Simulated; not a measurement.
# InGa2N3: a In vacancy, part 2 of 4

What does a In vacancy do to the electrons of InGa2N3? The defect is relaxed in a supercell and its densities are compared with the perfect crystal's.

DFT PBE, scalar-relativistic, plane waves, PAW. The steps go on from the part before.

## Step 4: The neutral defect

input.yaml

```yaml
crystal:
  lattice:
    - [5.004341, 2.886521, 5.390303]
    - [5.004341, -2.886521, -5.390303]
    - [-5.004341, 8.659562, -5.390303]
  atoms:
    - { symbol: In, position: [0.0823640789, 0.508856519, 0.5911196796] }
    - { symbol: In, position: [0.335525571, 0.0045078892, 0.3399289845] }
    - { symbol: In, position: [0.58334507, 0.5059901949, 0.0892499125] }
    - { symbol: In, position: [0.5417553905, 0.2504381457, 0.7921011584] }
    - { symbol: In, position: [0.0357086171, 0.2558484674, 0.2914715936] }
    - { symbol: In, position: [0.7824142364, 0.7614833045, 0.543787002] }
    - { symbol: In, position: [0.2855378587, 0.7535859493, 0.0390364208] }
    - { symbol: Ga, position: [0.7525147093, 0.1754274378, 0.5818060723] }
    - { symbol: Ga, position: [0.501633019, 0.6735622833, 0.8313619144] }
    - { symbol: Ga, position: [0.2481388779, 0.1706310414, 0.0830150311] }
    - { symbol: Ga, position: [-0.0016938133, 0.6737198823, 0.3334122625] }
    - { symbol: Ga, position: [0.1579137587, 0.3297972154, 0.8313667678] }
    - { symbol: Ga, position: [0.406455937, 0.829376832, 0.5817947546] }
    - { symbol: Ga, position: [0.6597906183, 0.3352272644, 0.3334122734] }
    - { symbol: Ga, position: [0.9124919129, 0.834976785, 0.0830343597] }
    - { symbol: Ga, position: [0.8698374454, 0.5833743087, 0.7971394066] }
    - { symbol: Ga, position: [0.122588021, 0.0845052228, 0.5458571007] }
    - { symbol: Ga, position: [0.3700374594, 0.5827148965, 0.2945841668] }
    - { symbol: Ga, position: [0.6223563599, 0.0842965459, 0.045185389] }
    - { symbol: Ga, position: [0.2138893155, 0.927420345, 0.7971520304] }
    - { symbol: Ga, position: [0.4614502794, 0.4233718226, 0.5458444442] }
    - { symbol: Ga, position: [0.711956391, 0.9246364816, 0.2945783282] }
    - { symbol: Ga, position: [0.9609751418, 0.4228849434, 0.0451895945] }
    - { symbol: "N", position: [0.3471638547, 0.0008361673, 0.9879916915] }
    - { symbol: "N", position: [0.8479619832, 0.0015891138, 0.4865637104] }
    - { symbol: "N", position: [0.596782506, 0.4981245601, 0.7374720045] }
    - { symbol: "N", position: [0.0958086287, 0.5009625003, 0.2379495634] }
    - { symbol: "N", position: [0.9872262054, 0.6408997014, 0.9879845189] }
    - { symbol: "N", position: [0.2394507099, 0.1407772337, 0.7374643508] }
    - { symbol: "N", position: [0.4850897564, 0.6387090263, 0.4865689512] }
    - { symbol: "N", position: [0.7370780165, 0.1422410301, 0.2379530917] }
    - { symbol: "N", position: [0.9571810208, 0.3890515153, 0.70859324] }
    - { symbol: "N", position: [0.6973777271, 0.8802274511, 0.9686652209], spin: 0.44 }
    - { symbol: "N", position: [0.457180777, 0.3904015434, 0.207978152], spin: 0.05 }
    - { symbol: "N", position: [0.2058686164, 0.8902263631, 0.4571659048] }
    - { symbol: "N", position: [0.0885016335, 0.271390404, 0.9686459785], spin: 0.44 }
    - { symbol: "N", position: [0.3196264063, 0.7514976065, 0.7085793086] }
    - { symbol: "N", position: [0.5670636524, 0.2514050488, 0.4571746786] }
    - { symbol: "N", position: [0.817681649, 0.7508832667, 0.2079831114], spin: 0.05 }
    - { symbol: "N", position: [0.6954394942, 0.3034229927, 0.9987799909] }
    - { symbol: "N", position: [0.1942099231, 0.3048092304, 0.4989212784] }
    - { symbol: "N", position: [0.9553478525, 0.7833231557, 0.7385674814], spin: 0.42 }
    - { symbol: "N", position: [0.4450138918, 0.8020466163, 0.24697184] }
    - { symbol: "N", position: [0.6087497505, 0.0548835499, 0.6635302694], spin: 0.44 }
    - { symbol: "N", position: [0.377094744, 0.551556672, 0.928555727], spin: 0.07 }
    - { symbol: "N", position: [0.128298167, 0.0532281843, 0.1814311176] }
    - { symbol: "N", position: [0.8748397857, 0.5557009764, 0.4304286249] }
magnetization:
  spin_polarized: true
basis:
  ecutwfc: 420
  fft_grid_basis: typed
kpoints:
  mp_grid: { grid: [2, 2, 2] }
hamiltonian:
  xc: pbe
  pseudopotentials: { kind: paw }
scf:
  occupations: { method: gaussian, width: 0.05 }
output:
  forces: true
  stress: false
  eigenvalues: true
  bader: true
  write_density: true
  volumetric_format: npy
  populations: true
```

On the command line:

```bash
dft run input.yaml --threads 8 --pin off --max-ram 16384MiB --backend cpu --events-out ev --progress --plain --runs-dir out
```

Output:

```text
Warning: RAYON_NUM_THREADS=8 ignored (pool sized by the plan → 8); use --threads N
Engine: dft, aarch64-unknown-linux-gnu
[... 5 set-up lines as earlier in the session ...]
  parameter kappa = 0.804
  parameter beta = 0.06672455060314922
  exchange = pbe_x(kappa = kappa, mu = beta*pi^2/3)
  correlation = pbe_c(beta = beta)
Crystal: 47 atoms, lattice volume = 622.909 Å³
Basis set: ecut = 420 eV, 12117 PW (Γ), exchange–correlation on 108×108×160 points (8 copies of the dense FFT grid, shifted against one another)
Bands: 258, of which v1, the nominal top of the filled ones, is band 210 counted from 1 (209 counted from 0)
Symmetry: 1 space group operations
Space group: P1 (ITA 1), of the structure as read, at distance tolerance 8.5e-5 Å
Magnetic group: BNS 1.1 (UNI 1), of the structure as read, at distance tolerance 8.5e-5 Å
k-points: 8
Non-local potential: In, projectors of the file, l = 0: 2, l = 1: 2, l = 2: 2, l = 3: 2
Non-local potential: Ga, projectors of the file, l = 0: 2, l = 1: 2, l = 2: 3, l = 3: 1
Non-local potential: N, projectors of the file, l = 0: 2, l = 1: 2, l = 2: 1
PAW form: soft (Blöchl's): semilocal exchange-correlation on the pseudo side does not see the compensation charge
PAW one-centre angular grid: In, 590 points (default); XC on 64 Gauss nodes
PAW one-centre angular grid: Ga, 590 points (default); XC on 64 Gauss nodes
PAW one-centre angular grid: N, 110 points (default); XC on 64 Gauss nodes
Initial density: superposition of atomic densities (chi_scale 0.1, normalization cell, long waves kept (reshape's long-wave potential 0.20 eV rms))
Starting moments: Σ|m| = 1.91 μB on 7 of 47 sites
Initial wavefunctions: pseudopotential atomic-orbital guess
Functional: x = pbe(κ = 0.804, μ = 0.2195149727645171), c = pbe(β = 0.06672455060314922)
SCF iter   1: F=—  HF=-108948.771617 eV  |F-HF|=—  |Δ(HF+E_count)|=         —  Δρ=4.64e-2 (↑4.58e-2 ↓4.64e-2)  dr2=5.36e1  dr2_m=6.51e-1  M=2.958 μB ∫|m|=3.085 μB  β_m=0.30  ethr=3.10e-3  ⟨swp⟩=6.0  Hψ=14251  notcnv=0  defer=6
preconditioner: auto → Resta (q_TF=auto, 2.554 Å⁻¹)  ε∞=4.6  [insulator: Δε(μ)=0.100 eV  Ē_g=15.945 eV  σ=0.050 eV  W_gap=0.84  n_scr=176 (ndim 8)  ℏωp=30.5 eV  f_vac=0.013  D(μ)=2.47/eV (n_scr^D=2)  ε∞_Penn≈4.6]
spin=Collinear: Resta preconditioning applied to the charge; magnetization (m = ρ↑ − ρ↓) channel mixes plain (no charge-response kernel on spin).
SCF iter   2: F=—  HF=-108938.750816 eV  |F-HF|=—  |Δ(HF+E_count)|=    1.00e1  Δρ=2.65e-2 (↑2.62e-2 ↓2.65e-2)  dr2=1.50e1  dr2_m=2.99e-1  M=3.000 μB ∫|m|=3.141 μB  β_m=1.00  ethr=3.10e-3  ⟨swp⟩=2.0  Hψ=5807  notcnv=0  defer=664
SCF iter   3: F=—  HF=-108935.802435 eV  |F-HF|=—  |Δ(HF+E_count)|=    2.95e0  Δρ=1.29e-2 (↑1.27e-2 ↓1.29e-2)  dr2=2.41e0  dr2_m=5.36e-3  M=3.000 μB ∫|m|=3.246 μB  β_m=0.30  ethr=3.10e-3  ⟨swp⟩=2.0  Hψ=5259  notcnv=0  defer=664
SCF iter   4: F=—  HF=-108935.457078 eV  |F-HF|=—  |Δ(HF+E_count)|=   3.45e-1  Δρ=4.01e-3 (↑3.69e-3 ↓4.01e-3)  dr2=2.93e-1  dr2_m=3.54e-3  M=3.000 μB ∫|m|=3.261 μB  β_m=0.30  ethr=5.75e-4  ⟨swp⟩=2.1  Hψ=4858  notcnv=0  defer=677
SCF iter   5: F=—  HF=-108935.484041 eV  |F-HF|=—  |Δ(HF+E_count)|=   2.70e-2  Δρ=2.12e-3 (↑2.12e-3 ↓2.10e-3)  dr2=7.20e-2  dr2_m=2.36e-3  M=3.000 μB ∫|m|=3.271 μB  β_m=0.30  ethr=6.99e-5  ⟨swp⟩=2.2  Hψ=4656  notcnv=0  defer=677
SCF iter   6: F=—  HF=-108935.516856 eV  |F-HF|=—  |Δ(HF+E_count)|=   3.28e-2  Δρ=1.56e-3 (↑1.56e-3 ↓1.43e-3)  dr2=3.07e-2  dr2_m=1.29e-3  M=3.000 μB ∫|m|=3.278 μB  β_m=0.30  ethr=1.72e-5  ⟨swp⟩=1.7  Hψ=3507  notcnv=0  defer=677
SCF iter   7: F=—  HF=-108935.541749 eV  |F-HF|=—  |Δ(HF+E_count)|=   2.49e-2  Δρ=5.95e-4 (↑5.95e-4 ↓4.92e-4)  dr2=4.05e-3  dr2_m=7.09e-4  M=3.000 μB ∫|m|=3.285 μB  β_m=0.30  ethr=7.32e-6  ⟨swp⟩=3.0  Hψ=7153  notcnv=0  defer=677
Mixer restart at iter 7: flushing history
spin-set hold released at iteration 7 (site moments contracting): the magnetisation degrees of freedom join the quasi-Newton model from the next iteration; the mixer history was flushed
SCF iter   8: F=—  HF=-108935.544348 eV  |F-HF|=—  |Δ(HF+E_count)|=   2.60e-3  Δρ=4.38e-4 (↑4.38e-4 ↓3.90e-4)  dr2=2.26e-3  dr2_m=4.57e-4  M=3.000 μB ∫|m|=3.291 μB  β_m=0.61  ethr=9.67e-7  ⟨swp⟩=1.8  Hψ=3580  notcnv=0  defer=677
SCF iter   9: F=—  HF=-108935.548171 eV  |F-HF|=—  |Δ(HF+E_count)|=   3.82e-3  Δρ=3.12e-4 (↑2.06e-4 ↓3.12e-4)  dr2=2.05e-3  dr2_m=1.00e-4  M=3.000 μB ∫|m|=3.305 μB  β_m=0.58  ethr=5.39e-7  ⟨swp⟩=2.0  Hψ=6661  notcnv=0  defer=677
SCF iter  10: F=—  HF=-108935.548712 eV  |F-HF|=—  |Δ(HF+E_count)|=   5.41e-4  Δρ=1.20e-4 (↑6.92e-5 ↓1.20e-4)  dr2=3.32e-4  dr2_m=1.29e-5  M=3.000 μB ∫|m|=3.312 μB  β_m=0.61  ethr=4.89e-7  ⟨swp⟩=2.0  Hψ=5541  notcnv=0  defer=677
SCF iter  11: F=—  HF=-108935.548849 eV  |F-HF|=—  |Δ(HF+E_count)|=   1.37e-4  Δρ=5.62e-5 (↑3.70e-5 ↓5.62e-5)  dr2=1.06e-4  dr2_m=2.02e-6  M=3.000 μB ∫|m|=3.314 μB  β_m=0.66  ethr=7.93e-8  ⟨swp⟩=2.0  Hψ=6540  notcnv=0  defer=677
SCF iter  12: F=—  HF=-108935.548899 eV  |F-HF|=—  |Δ(HF+E_count)|=   4.98e-5  Δρ=6.14e-5 (↑2.48e-5 ↓6.14e-5)  dr2=6.41e-5  dr2_m=3.98e-6  M=3.000 μB ∫|m|=3.315 μB  β_m=0.59  ethr=2.52e-8  ⟨swp⟩=2.4  Hψ=6402  notcnv=0  defer=677
SCF iter  13: F=—  HF=-108935.548995 eV  |F-HF|=—  |Δ(HF+E_count)|=   9.66e-5  Δρ=2.15e-5 (↑1.23e-5 ↓2.15e-5)  dr2=6.52e-6  dr2_m=8.25e-7  M=3.000 μB ∫|m|=3.315 μB  β_m=0.63  ethr=1.53e-8  ⟨swp⟩=2.0  Hψ=5579  notcnv=0  defer=677
SCF iter  14: F=—  HF=-108935.548999 eV  |F-HF|=—  |Δ(HF+E_count)|=   3.54e-6  Δρ=1.05e-5 (↑5.74e-6 ↓1.05e-5)  dr2=1.40e-6  dr2_m=2.21e-7  M=3.000 μB ∫|m|=3.315 μB  β_m=0.72  ethr=1.56e-9  ⟨swp⟩=2.5  Hψ=6435  notcnv=0  defer=677
SCF iter  15: F=—  HF=-108935.549000 eV  |F-HF|=—  |Δ(HF+E_count)|=   1.04e-6  Δρ=4.88e-6 (↑3.33e-6 ↓4.88e-6)  dr2=4.57e-7  dr2_m=2.80e-8  M=3.000 μB ∫|m|=3.315 μB  β_m=0.71  ethr=3.33e-10  ⟨swp⟩=2.5  Hψ=6630  notcnv=0  defer=677
SCF iter  16: F=-108935.549000 eV  HF=-108935.549000 eV  |F-HF|=3.15e-8  |Δ(HF+E_count)|=   1.98e-7  Δρ=1.17e-6 (↑1.08e-6 ↓1.17e-6)  dr2=3.73e-8  dr2_m=1.16e-9  M=3.000 μB ∫|m|=3.315 μB  ethr=2.39e-11  ⟨swp⟩=10.9  Hψ=22065  notcnv=0
SCF 1 converged in 16 iterations: F = -108935.549000 eV  dr2 = 3.73e-8
SCF converged after 16 iterations
Magnetization: 2.9999 μB (211.0000 up, 208.0000 down)
Absolute magnetization: 3.3162 μB (∫|ρ↑−ρ↓|, with the PAW one-centre terms)
Spin contamination: 0.0195 ħ² per cell (⟨S²⟩ above its minimum at these occupations)
Per-site moments (μB) at R_I (Å): [(0.0005916074549524618, 0.8972719371862733), (-0.0004406247981843892, 0.8962129755126912), (0.00019785231294185932, 0.8970278569652517), (0.0028641015203548174, 0.8819330543108241), (0.00019836460878986016, 0.8961884608223996), (0.0013722907452138665, 0.8810463822064374), (-0.0003650676358156998, 0.8968058484899457), (0.0026657708316684685, 0.7965767390856743), (0.003207916633857451, 0.7975416274446849), (0.0016741450242397703, 0.7968138407410673), (0.003486355682044346, 0.809828523924758), (0.003210708309701367, 0.7974735426065198), (0.0026611677742559947, 0.7966546156412907), (0.0034850781660431, 0.8098342757046129), (0.0016802866770903966, 0.7967521245196734), (0.0009636236796069538, 0.7994657640332125), (-1.42649755858501e-6, 0.8116222358436832), (7.63908703209356e-5, 0.8119456937567965), (0.0018915109240157434, 0.8002764651936648), (0.0009596288081878434, 0.7995279443067292), (-1.5350259800608031e-6, 0.811701117827481), (7.62116034959937e-5, 0.8119526550473191), (0.0018966257110106324, 0.800176632538893), (0.008415298108155635, 0.8079891150608245), (0.008415371939046463, 0.8115102043928977), (0.013882149323808195, 0.8074469080611058), (0.01659116252501232, 0.8119456937567965), (0.008438024426343688, 0.8080197891282966), (0.013864577473668035, 0.8074069648394976), (0.008410758167624701, 0.8115033295010301), (0.01659431220248716, 0.8119526550473191), (0.04488141192195258, 0.8054594710902503), (0.4393063234756028, 0.7967521245196734), (0.05198433667410653, 0.8115966255589308), (0.04687926236275267, 0.8108585500352921), (0.4391244408940762, 0.7968138407410673), (0.04485145738240122, 0.8054355436019337), (0.04689120866280592, 0.8108695890169207), (0.05203310626799752, 0.8115875327159041), (0.03500707090222827, 0.8081035904547408), (0.004183096585672532, 0.8119772646632976), (0.4180367803429397, 0.7994657640332125), (0.0031869244880512377, 0.8132603737468088), (0.43564560831700205, 0.7965767390856743), (0.07292872555300783, 0.8192170953762945), (0.006506325803826786, 0.807395988468516), (0.043726031634178056, 0.809828523924758)]
Free energy (F): -108935.549000 eV
Harris-Foulkes:  -108935.549000 eV  (|F-HF|=3.15e-8)
Internal energy: -108935.548901 eV  (E = F + TS)
E sigma→0 (E₀):  -108935.548950 eV
Entropy (-TS):   -0.000099 eV (-0.002 meV/atom)
Fermi energy:    8.792631 eV
--- Per-component energies (eV) ---
  E_band       = -430.410014
  E_kinetic    = 6666.602586
  E_local      = -43130.322977  (includes V_loc(G=0)·N_el)
  E_nonlocal   = 10542.303030
  E_hartree    = 19113.344759
  E_xc         = -4028.391018
  E_vxc        = -3426.952832  (∫ρ·V_xc dr)
  E_paw        = -64049.090481  (= ΣΔE_a)
  E_vpaw       = -9308.735873  (= ΣTr[D̂ρ^β])
  E_aug_tail   = 0.001578  (compensation charges beyond the density's cutoff)
  E_ewald      = -34049.996377
  E_smearing   = -0.000099  (= −TS)
  E_closure    = -0.000000  (closes the sum)
  Σ components = -108935.549000   (vs F -108935.549000, Δ=0.00e0)
--- Forces (eV/Å), atoms counted from 1 ---
  atom   1  In    -0.00152155     0.00338260    -0.01114250
  atom   2  In     0.00078854     0.00010836    -0.00108180
  atom   3  In     0.00104304    -0.00822275    -0.00369779
  atom   4  In     0.00169897    -0.00515691    -0.01540513
  atom   5  In     0.00010498     0.00648610     0.00014211
  atom   6  In     0.00026107     0.01179483     0.00783784
  atom   7  In    -0.00186161    -0.00129762     0.00032995
  atom   8  Ga     0.00099257     0.00131026    -0.00185155
  atom   9  Ga     0.00757073     0.00586354     0.00937613
  atom  10  Ga    -0.00076615    -0.01016362    -0.00233190
  atom  11  Ga     0.00188644    -0.00051236    -0.00455291
  atom  12  Ga    -0.00613674     0.00235658     0.00571611
  atom  13  Ga     0.00219577     0.00202617    -0.00210200
  atom  14  Ga    -0.00273435     0.00040452    -0.00345566
  atom  15  Ga    -0.00002246    -0.01025216     0.00115576
  atom  16  Ga     0.00851892    -0.00842757    -0.00204281
  atom  17  Ga     0.00596945     0.00381061    -0.00319460
  atom  18  Ga     0.00152060    -0.00110012     0.00365929
  atom  19  Ga    -0.00556410     0.00391488     0.00854703
  atom  20  Ga    -0.01227813    -0.01069837    -0.00052171
  atom  21  Ga    -0.00693608     0.00716486    -0.00380856
  atom  22  Ga    -0.00109281    -0.00027837     0.00364166
  atom  23  Ga     0.00825567     0.00066440     0.00585388
  atom  24  N      0.00384470     0.00144343    -0.00373089
  atom  25  N      0.00872779    -0.00393421    -0.00005527
  atom  26  N      0.00531079    -0.00767718     0.00187439
  atom  27  N     -0.00336391    -0.00004330     0.00216985
  atom  28  N     -0.00249072     0.00296484    -0.00418415
  atom  29  N     -0.00563995    -0.00590938     0.00088912
  atom  30  N     -0.00911617    -0.00519403    -0.00022192
  atom  31  N      0.00292796    -0.00123860     0.00218175
  atom  32  N     -0.00645730     0.00424109     0.00124628
  atom  33  N     -0.00273581     0.00129888    -0.00914444
  atom  34  N     -0.00401564     0.00241354    -0.00113609
  atom  35  N      0.00439472     0.00432147     0.00207947
  atom  36  N      0.00114906     0.00567231    -0.00497612
  atom  37  N      0.00778848     0.00482585    -0.00130947
  atom  38  N     -0.00526253     0.00261743     0.00149953
  atom  39  N      0.00323390     0.00172045    -0.00231536
  atom  40  N     -0.00065734     0.01055052    -0.00050058
  atom  41  N      0.00040287    -0.00524842     0.00956502
  atom  42  N      0.00136206     0.01122419     0.00621746
  atom  43  N      0.00031820     0.00799363    -0.00488692
  atom  44  N     -0.00193803    -0.02063080     0.01343104
  atom  45  N     -0.00014875     0.00086300    -0.00171126
  atom  46  N      0.00073703    -0.00175199     0.00299035
  atom  47  N     -0.00026499    -0.00369697    -0.00104444
  max |Σ_I F_I| component: 3.62e-6 eV/Å
--- Band table (eV; the first three rows and the last of 16) ---
[... 4 lines left out ...]
--- Löwdin populations: 47 sites ---
  site symbol       q [e]    m [muB]
     0     In     12.0406    -0.0071
     1     In     12.0396    -0.0044
     2     In     12.0385    -0.0063
     3     In     12.0252    -0.0174
     4     In     12.0443    -0.0010
     5     In     12.0258    -0.0190
     6     In     12.0378    -0.0037
     7     Ga     12.2655    -0.0157
     8     Ga     12.2550    -0.0150
     9     Ga     12.2549    -0.0166
    10     Ga     12.2740     0.0023
    11     Ga     12.2550    -0.0150
    12     Ga     12.2655    -0.0157
    13     Ga     12.2741     0.0023
    14     Ga     12.2549    -0.0166
    15     Ga     12.2585    -0.0161
    16     Ga     12.2671    -0.0027
    17     Ga     12.2704    -0.0028
    18     Ga     12.2600    -0.0158
    19     Ga     12.2584    -0.0161
    20     Ga     12.2672    -0.0027
    21     Ga     12.2704    -0.0028
    22     Ga     12.2599    -0.0158
    23      N      5.7558     0.0117
    24      N      5.7540     0.0114
    25      N      5.7524     0.0193
    26      N      5.7524     0.0221
    27      N      5.7558     0.0117
    28      N      5.7524     0.0192
    29      N      5.7540     0.0114
    30      N      5.7523     0.0221
    31      N      5.7487     0.0589
    32      N      5.5833     0.6346
    33      N      5.7447     0.0665
    34      N      5.7460     0.0601
    35      N      5.5834     0.6343
    36      N      5.7488     0.0589
    37      N      5.7460     0.0602
    38      N      5.7447     0.0666
    39      N      5.7698     0.0477
    40      N      5.7841     0.0058
    41      N      5.6323     0.5979
    42      N      5.7854     0.0044
    43      N      5.6246     0.6310
    44      N      5.7765     0.0918
    45      N      5.7860     0.0090
    46      N      5.7792     0.0582
  spilling = 0.002207 (of n_electrons = 419.000000)
--- Bader charges: 47 sites ---
  site symbol  charge [e]  shift [e]    m [muB]
     0     In      1.4669     0.0008    -0.0011
     1     In      1.4681     0.0010    -0.0026
     2     In      1.4684     0.0009    -0.0026
     3     In      1.4826     0.0012    -0.0034
     4     In      1.4627     0.0010    -0.0003
     5     In      1.4853     0.0012    -0.0052
     6     In      1.4682     0.0009    -0.0023
     7     Ga      1.5581     0.0117    -0.0001
     8     Ga      1.5624     0.0115     0.0011
     9     Ga      1.5643     0.0116    -0.0022
    10     Ga      1.5473     0.0110     0.0062
    11     Ga      1.5624     0.0115     0.0011
    12     Ga      1.5580     0.0117    -0.0001
    13     Ga      1.5473     0.0110     0.0062
    14     Ga      1.5643     0.0116    -0.0022
    15     Ga      1.5614     0.0115    -0.0027
    16     Ga      1.5532     0.0107    -0.0011
    17     Ga      1.5510     0.0106    -0.0009
    18     Ga      1.5603     0.0112    -0.0014
    19     Ga      1.5614     0.0115    -0.0027
    20     Ga      1.5532     0.0107    -0.0011
    21     Ga      1.5510     0.0106    -0.0009
    22     Ga      1.5603     0.0113    -0.0014
    23      N     -1.5199     0.0086     0.0095
    24      N     -1.5191     0.0084     0.0097
    25      N     -1.5181     0.0085     0.0163
    26      N     -1.5174     0.0082     0.0198
    27      N     -1.5198     0.0086     0.0095
    28      N     -1.5181     0.0086     0.0163
    29      N     -1.5192     0.0084     0.0097
    30      N     -1.5174     0.0082     0.0198
    31      N     -1.5044     0.0086     0.0536
    32      N     -1.2677     0.0097     0.6023
    33      N     -1.5018     0.0082     0.0623
    34      N     -1.5051     0.0083     0.0562
    35      N     -1.2679     0.0097     0.6020
    36      N     -1.5044     0.0086     0.0535
    37      N     -1.5051     0.0083     0.0562
    38      N     -1.5018     0.0082     0.0624
    39      N     -1.4749     0.0063     0.0418
    40      N     -1.5088     0.0057     0.0049
    41      N     -1.2733     0.0069     0.5656
    42      N     -1.5110     0.0057     0.0037
    43      N     -1.2584     0.0072     0.5976
    44      N     -1.4785     0.0056     0.0861
    45      N     -1.5067     0.0063     0.0073
    46      N     -1.4992     0.0057     0.0534
  estimated error of the sums over rays = 5.3e-4 e
```

Run time: 1.8 min. Hardware: 8 threads of Arm Neoverse V2, shared host; peak memory 6.1 GiB.

Spin density, up less down.

Spin density, up less down in a lattice plane of the grid's cell (edges 7.90 and 11.36 Å, at 0.001 of the third edge), which holds In and N.

Ten even steps from ' ' (-7.80 × 10⁻³ e/Å³) to '@' (263.04 × 10⁻³ e/Å³):
```
                      ..::..    
                                
                                
                                
                    ....        
                  ..@@++..      
                ....%%::        
                ----            
                ..              
                                
                                
                                
                                
                                
                                
                                
                                
                                
                                
                        ....    
```
Columns run along the first of these edges and rows up along the second, over one cell in 16 and 20 even steps from the bottom left corner. Atoms in the plane (fractional): In at (0.34, 0.34), N at (0.35, 0.99), N at (0.85, 0.49).

**How large is the moment, and where does it sit?**

- The supercell carries 3.0 μB.
- The unpaired spin is localised: about 80 % lies on the atoms within 3.2 Å of the site, which are 10 % of all atoms; mostly on four N atoms 2.4 Å from the site (80 % together).

Density of the defect cell less that of the perfect one in a lattice plane of the grid's cell (edges 7.90 and 11.36 Å, at 0.001 of the third edge), which holds In and N.

Ten even steps from '0' (-9.86 e/Å³) to '9' (0.50 e/Å³):
```
9999999999999999
9999999999999778
9999999999997018
9999999999997369
9999999999999999
9999999999889999
9999999999999999
9999999999999999
9999999999999999
9999999999999999
9999999999999999
9999999999999999
9999999999999999
9999999999999999
9999999999999999
9999999999999999
9999999999999999
9999999999999999
9999999999999999
9999999999999999
```
Columns run along the first of these edges and rows up along the second, over one cell in 16 and 20 even steps from the bottom left corner. Atoms in the plane (fractional): In at (0.34, 0.34), N at (0.35, 0.99), N at (0.85, 0.49).

(Part 2 of 4 ends here.)
